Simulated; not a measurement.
# AlAsH (quartet): correlated methods under varied settings at a displaced geometry (v1), part 2 of 2

Gaussian basis; the settings change from run to run. The steps go on from the part before.

**7. MRCISD+Q(3,7)/cc-pVDZ**

in.yaml reads:

```yaml
crystal:
  periodic: [false, false, false]
  atoms:
    - {symbol: Al, position_ang: [0.000145, -0.106152, 1.814374]}
    - {symbol: As, position_ang: [-0.000688, 0.019798, -0.687143]}
    - {symbol: H, position_ang: [0.047276, 1.369992, 2.507311]}
basis:
  gaussian: {orbitals: cc-pVDZ}
magnetization: {spin_polarized: false, initial_magnetization: 3}
correlation: {method: fic_mrcisd_q, electrons: outside_noble_gas, active_space: {window: {electrons: 3, orbitals: 7}}}
accuracy: high
scf: {lower_state_search: off}
```

The run is started by

```console
$ dft run in.yaml --threads 1 --pin off --events-out ev --progress --plain --max-ram 2393MiB
```

Log:

```text
Functional definition: HF
  name "HF"
  cite "Fock, Z. Phys. 61, 126 (1930) doi:10.1007/BF01340294"
  parent pbe
  exchange = exact_x
  correlation = 0
these checks for a lower state are left out or cut short: stability, starts, cluster_reference, orbital_swaps, neighbouring_geometries, increment
974 factors; integrals over basis functions are off by at most 4.5e-9 eV
mean field evaluation 1: about -67391.9164 eV, gradient 6.9e0 eV
mean field evaluation 2: about -67391.9207 eV, gradient 6.9e0 eV
mean field evaluation 4: about -67392.6467 eV, gradient 1.1e0 eV
mean field evaluation 8: about -67392.6797 eV, gradient 3.3e-3 eV
mean field -67392.67966200 eV, -2476.6352971795 hartree, gradient 5.1e-8 eV, S^2 3.750000; 0 other end points of the search recorded, 0 dependent functions left out
reference -67392.67966200 eV, -2476.6352971795 hartree; 25, 22 occupied and 25, 28 virtual orbitals, 974 factors
state -67392.81763426 eV, -2476.6403675667 hartree
contracted CI cycle   1: correlation 0.00000000 eV, 0.0000000000 hartree, residual 1.25e1 eV
contracted CI cycle   2: correlation -3.39658621 eV, -0.1248222410 hartree, residual 2.44e0 eV
contracted CI cycle   3: correlation -3.56011441 eV, -0.1308317916 hartree, residual 7.25e-1 eV
contracted CI cycle   4: correlation -3.57800538 eV, -0.1314892725 hartree, residual 2.66e-1 eV
contracted CI cycle   5: correlation -3.58024610 eV, -0.1315716174 hartree, residual 1.03e-1 eV
contracted CI cycle   6: correlation -3.58059292 eV, -0.1315843626 hartree, residual 4.67e-2 eV
contracted CI cycle   7: correlation -3.58066316 eV, -0.1315869441 hartree, residual 2.07e-2 eV
contracted CI cycle   8: correlation -3.58067616 eV, -0.1315874217 hartree, residual 9.01e-3 eV
contracted CI cycle   9: correlation -3.58067859 eV, -0.1315875109 hartree, residual 3.59e-3 eV
contracted CI cycle  10: correlation -3.58067897 eV, -0.1315875252 hartree, residual 1.30e-3 eV
contracted CI cycle  11: correlation -3.58067902 eV, -0.1315875271 hartree, residual 5.03e-4 eV
contracted CI cycle  12: correlation -3.58067903 eV, -0.1315875274 hartree, residual 2.17e-4 eV
contracted CI cycle  13: correlation -3.58067903 eV, -0.1315875274 hartree, residual 9.56e-5 eV
contracted CI cycle  14: correlation -3.58067903 eV, -0.1315875274 hartree, residual 3.86e-5 eV
contracted CI cycle  15: correlation -3.58067903 eV, -0.1315875274 hartree, residual 1.52e-5 eV
contracted CI cycle  16: correlation -3.58067903 eV, -0.1315875274 hartree, residual 5.39e-6 eV
contracted CI cycle  17: correlation -3.58067903 eV, -0.1315875274 hartree, residual 1.83e-6 eV
contracted CI cycle  18: correlation -3.58067903 eV, -0.1315875274 hartree, residual 6.33e-7 eV
state -67392.81763426 eV, -2476.6403675667 hartree; corrected -67396.76245046 eV, -2476.7853368881 hartree
Total energy: -67396.76245046 eV, -2476.7853368881 hartree
Checks for a lower state left out: stability, starts, cluster_reference, orbital_swaps, neighbouring_geometries, increment
```

Wall time 5.5 s (1 thread of Intel Xeon 6975P-C, shared host).

From the report: 19 determinants; active occupations 1.00, 1.00, 1.00, 0.00, 0.00, 0.00, 0.00.

**8. CCSD(T) on UHF/STO-3G**

in.yaml reads:

```yaml
crystal:
  periodic: [false, false, false]
  atoms:
    - {symbol: Al, position_ang: [0.000145, -0.106152, 1.814374]}
    - {symbol: As, position_ang: [-0.000688, 0.019798, -0.687143]}
    - {symbol: H, position_ang: [0.047276, 1.369992, 2.507311]}
basis:
  gaussian: {orbitals: STO-3G}
magnetization: {spin_polarized: true, initial_magnetization: 3}
correlation: {method: ccsd_t, electrons: valence}
accuracy: high
scf: {lower_state_search: light}
output: {forces: true}
```

Same command.

Log:

```text
Functional definition: HF
  name "HF"
  cite "Fock, Z. Phys. 61, 126 (1930) doi:10.1007/BF01340294"
  parent pbe
  exchange = exact_x
  correlation = 0
383 factors; integrals over basis functions are off by at most 5.6e-9 eV
mean field evaluation 1: about -66634.0891 eV, gradient 8.8e0 eV
mean field evaluation 2: about -66634.1174 eV, gradient 8.8e0 eV
mean field evaluation 4: about -66635.2860 eV, gradient 1.3e0 eV
mean field evaluation 8: about -66635.3403 eV, gradient 1.6e-2 eV
mean field evaluation 16: about -66635.3174 eV, gradient 4.2e-1 eV
mean field evaluation 32: about -66632.4370 eV, gradient 1.7e0 eV
mean field evaluation 64: about -66631.4146 eV, gradient 1.4e-1 eV
mean field -66635.34026064 eV, -2448.8035875227 hartree, gradient 9.9e-8 eV, S^2 3.781118; 2 other end points of the search recorded, 0 dependent functions left out
determinant -66635.34026064 eV, -2448.8035875227 hartree, with singles and doubles -66636.41361494 eV, -2448.8430325655 hartree
determinant -66632.54450875 eV, -2448.7008455358 hartree, with singles and doubles -66633.68735596 eV, -2448.7428443960 hartree
determinant -66632.35902438 eV, -2448.6940291107 hartree, with singles and doubles -66633.46401395 eV, -2448.7346367285 hartree
14 core orbitals not correlated: weight in the atoms' cores, before any rotation towards them, 0.999 or more for the frozen orbitals, at most 0.000 for the correlated occupied ones
reference -66635.34026064 eV, -2448.8035875227 hartree; 11, 8 occupied and 3, 6 virtual orbitals, 383 factors
second order -0.66920323 eV of doubles, -0.00000000 eV of singles
cycle   1  -1.07324008 eV  change    1.1e-4 eV  update   5.8e-4
cycle   2  -1.07316469 eV  change    7.5e-5 eV  update   4.1e-4
cycle   3  -1.07310143 eV  change    6.3e-5 eV  update   2.9e-4
cycle   4  -1.07315296 eV  change   -5.2e-5 eV  update   1.0e-4
cycle   5  -1.07319885 eV  change   -4.6e-5 eV  update   4.5e-5
cycle   6  -1.07322459 eV  change   -2.6e-5 eV  update   1.5e-5
cycle   7  -1.07323169 eV  change   -7.1e-6 eV  update   6.7e-6
cycle   8  -1.07323080 eV  change    8.9e-7 eV  update   3.3e-6
cycle   9  -1.07322746 eV  change    3.3e-6 eV  update   1.2e-6
cycle  10  -1.07322669 eV  change    7.7e-7 eV  update   5.4e-7
cycle  11  -1.07322646 eV  change    2.3e-7 eV  update   2.7e-7
cycle  12  -1.07322672 eV  change   -2.6e-7 eV  update   1.1e-7
cycle  13  -1.07322676 eV  change   -4.1e-8 eV  update   4.3e-8
cycle  14  -1.07322675 eV  change    1.1e-8 eV  update   2.6e-8
cycle  15  -1.07322675 eV  change   9.5e-10 eV  update   1.4e-8
cycle  16  -1.07322661 eV  change    1.3e-7 eV  update   5.5e-8
cycle  17  -1.07322653 eV  change    7.6e-8 eV  update   2.6e-8
cycle  18  -1.07322652 eV  change    1.0e-8 eV  update   8.1e-9
cycle  19  -1.07322652 eV  change   5.2e-10 eV  update   3.5e-9
cycle  20  -1.07322652 eV  change   4.3e-10 eV  update   1.5e-9
perturbative correction -0.01599688 eV, -0.0005878745 hartree
the calculation of the forces begins
Total energy: -66636.42948405 eV, -2448.8436157445 hartree
Atom 0 at     0.000145    -0.106152     1.814374 Å, force     0.040463     1.313694    -0.164609 eV/Å
Atom 1 at    -0.000688     0.019798    -0.687143 Å, force     0.001782     0.004580     0.865004 eV/Å
Atom 2 at     0.047276     1.369992     2.507311 Å, force    -0.042245    -1.318274    -0.700396 eV/Å
Dipole moment:    -0.009377    -0.325704     0.386183 e Å
```

It took 0.93 s on 1 thread of Intel Xeon 6975P-C, shared host.

From the report: ⟨S²⟩ of the determinant 3.781 (pure quartet: 3.75); correlation -1.0892 eV; T1 0.010; largest double amplitude 0.05.

**9. HF/cc-pVDZ**

in.yaml reads:

```yaml
crystal:
  periodic: [false, false, false]
  atoms:
    - {symbol: Al, position_ang: [0.000145, -0.106152, 1.814374]}
    - {symbol: As, position_ang: [-0.000688, 0.019798, -0.687143]}
    - {symbol: H, position_ang: [0.047276, 1.369992, 2.507311]}
basis:
  gaussian: {orbitals: cc-pVDZ, fitting: {mean_field: def2-universal-jkfit}}
magnetization: {spin_polarized: false, initial_magnetization: 3}
hamiltonian: {xc: hf}
output: {forces: true, orbitals: {seedname: orbitals}}
```

Same command.

Log:

```text
Functional definition: HF
  name "HF"
  cite "Fock, Z. Phys. 61, 126 (1930) doi:10.1007/BF01340294"
  parent pbe
  exchange = exact_x
  correlation = 0
412 factors; integrals over basis functions are off by at most 4.3e-1 eV
mean field evaluation 1: about -67391.9205 eV, gradient 6.9e0 eV
mean field evaluation 2: about -67392.5382 eV, gradient 2.9e0 eV
mean field evaluation 4: about -67392.6713 eV, gradient 4.2e-1 eV
mean field evaluation 8: about -67372.5428 eV, gradient 6.5e1 eV
mean field evaluation 16: about -67391.3094 eV, gradient 3.7e0 eV
mean field evaluation 32: about -67392.6713 eV, gradient 4.2e-1 eV
mean field -67392.67872529 eV, -2476.6352627561 hartree, gradient 1.0e-5 eV, S^2 3.750000; 2 other end points of the search recorded, 0 dependent functions left out
the calculation of the forces begins
reference -67392.67872529 eV, -2476.6352627561 hartree; 25, 22 occupied and 25, 28 virtual orbitals, 412 factors
Total energy: -67392.67872529 eV, -2476.6352627561 hartree
Atom 0 at     0.000145    -0.106152     1.814374 Å, force     0.012796     0.409762     0.040952 eV/Å
Atom 1 at    -0.000688     0.019798    -0.687143 Å, force    -0.002178    -0.070138    -0.000417 eV/Å
Atom 2 at     0.047276     1.369992     2.507311 Å, force    -0.010618    -0.339624    -0.040535 eV/Å
Dipole moment:    -0.004753    -0.166054     0.211540 e Å
```

It took 0.72 s on 1 thread of Intel Xeon 6975P-C, shared host.

**10. NEVPT2(3,9)/cc-pVDZ**

in.yaml reads:

```yaml
crystal:
  periodic: [false, false, false]
  atoms:
    - {symbol: Al, position_ang: [0.000145, -0.106152, 1.814374]}
    - {symbol: As, position_ang: [-0.000688, 0.019798, -0.687143]}
    - {symbol: H, position_ang: [0.047276, 1.369992, 2.507311]}
basis:
  gaussian: {orbitals: cc-pVDZ, point_charges: [{charge: 1.00, position_ang: [4.089, -0.912, -0.714]}]}
magnetization: {spin_polarized: false, initial_magnetization: 3}
correlation: {method: sc_nevpt2, electrons: outside_noble_gas, active_space: {window: {electrons: 3, orbitals: 9}, states: [{multiplicity: 4, weights: [1, 1]}], root: 1}}
accuracy: high
output: {forces: true}
```

The command is unchanged.

Log:

```text
Functional definition: HF
  name "HF"
  cite "Fock, Z. Phys. 61, 126 (1930) doi:10.1007/BF01340294"
  parent pbe
  exchange = exact_x
  correlation = 0
974 factors; integrals over basis functions are off by at most 4.5e-9 eV
mean field evaluation 1: about -67391.9536 eV, gradient 6.8e0 eV
mean field evaluation 2: about -67391.9580 eV, gradient 6.8e0 eV
mean field evaluation 4: about -67392.6712 eV, gradient 9.8e-1 eV
mean field evaluation 8: about -67392.6991 eV, gradient 5.7e-3 eV
mean field evaluation 16: about -67391.8584 eV, gradient 3.2e0 eV
mean field -67392.69913876 eV, -2476.6360129374 hartree, gradient 1.6e-8 eV, S^2 3.750000; 2 other end points of the search recorded, 0 dependent functions left out
reference -67392.69913876 eV, -2476.6360129374 hartree; 25, 22 occupied and 25, 28 virtual orbitals, 974 factors
state -67392.81931654 eV, -2476.6404293892 hartree
state -67390.69968864 eV, -2476.5625345006 hartree
state -67392.81931654 eV, -2476.6404293892 hartree; corrected -67395.87064953 eV, -2476.7525638083 hartree
state -67390.69968864 eV, -2476.5625345006 hartree; corrected -67393.88983142 eV, -2476.6797700855 hartree
the calculation of the forces begins
Total energy: -67393.88983142 eV, -2476.6797700855 hartree
Atom 0 at     0.000145    -0.106152     1.814374 Å, force    -0.000557     1.464191    -0.346941 eV/Å
Atom 1 at    -0.000688     0.019798    -0.687143 Å, force     0.009650    -0.537994    -0.102192 eV/Å
Atom 2 at     0.047276     1.369992     2.507311 Å, force     0.077965    -0.983020     0.392536 eV/Å
Dipole moment:    -0.254779    -0.272750     0.152118 e Å
```

Wall time 7 s (1 thread of Intel Xeon 6975P-C, shared host).

From the report: 84 determinants; active occupations (of the averaged states) 1.00, 1.00, 0.50, 0.50, 0.00, 0.00, 0.00, 0.00, 0.00.

**11. The runs in one table**

Where basis and cores are those of an earlier UCCSDT(Q)/cc-pVDZ run (-67396.7933 eV), and the state is the same kind, the miss against it is given.

| level | correlated | functions | energy (eV) | from UCCSDT(Q) (meV) | time |
| --- | --- | --- | --- | --- | --- |
| MP2 on UHF/cc-pVDZ | all | 50 | -67396.6662 |  | 1.3 s |
| HF/STO-3G |  | 28 | -66635.3402 |  | 0.12 s |
| MRCISD+Q(relaxed)(3,5)/cc-pVDZ | outside noble gas | 50 | -67396.7699 | 23.4 | 1.4 s |
| CASCI(3,7)/cc-pVDZ |  | 50 | -67392.6889 | 4104.4 | 0.6 s |
| BCCD on ROHF/def2-SVP | outside noble gas | 55 | -67387.6833 |  | 0.81 s |
| MRCISD+Q(3,7)/cc-pVDZ | outside noble gas | 50 | -67396.7625 | 30.9 | 5.5 s |
| CCSD(T) on UHF/STO-3G | valence | 28 | -66636.4295 |  | 0.93 s |
| HF/cc-pVDZ |  | 50 | -67392.6787 | 4114.6 | 0.72 s |
| NEVPT2(3,9)/cc-pVDZ (excited root 1 of an average, beside a point charge) | outside noble gas | 50 | -67393.8898 |  | 7 s |

**12. Summary of results**

The summary covers parts 1 to 2.

| quantity | value |
| --- | --- |
| runs | 9 |
| quickest | HF/STO-3G, 0.12 s |
| slowest | NEVPT2(3,9)/cc-pVDZ (excited root 1 of an average, beside a point charge), 7 s |

In words: Total energies in different bases, with other cores or another treatment of relativity can't be set against each other. NEVPT2(3,9)/cc-pVDZ (excited root 1 of an average, beside a point charge) took 59 times as long as HF/STO-3G; the jobs differ in more than the method. Among the correlated runs with a miss given, it spans +23 to +31 meV. Hartree-Fock, CASSCF and CASCI lack dynamic correlation by design.
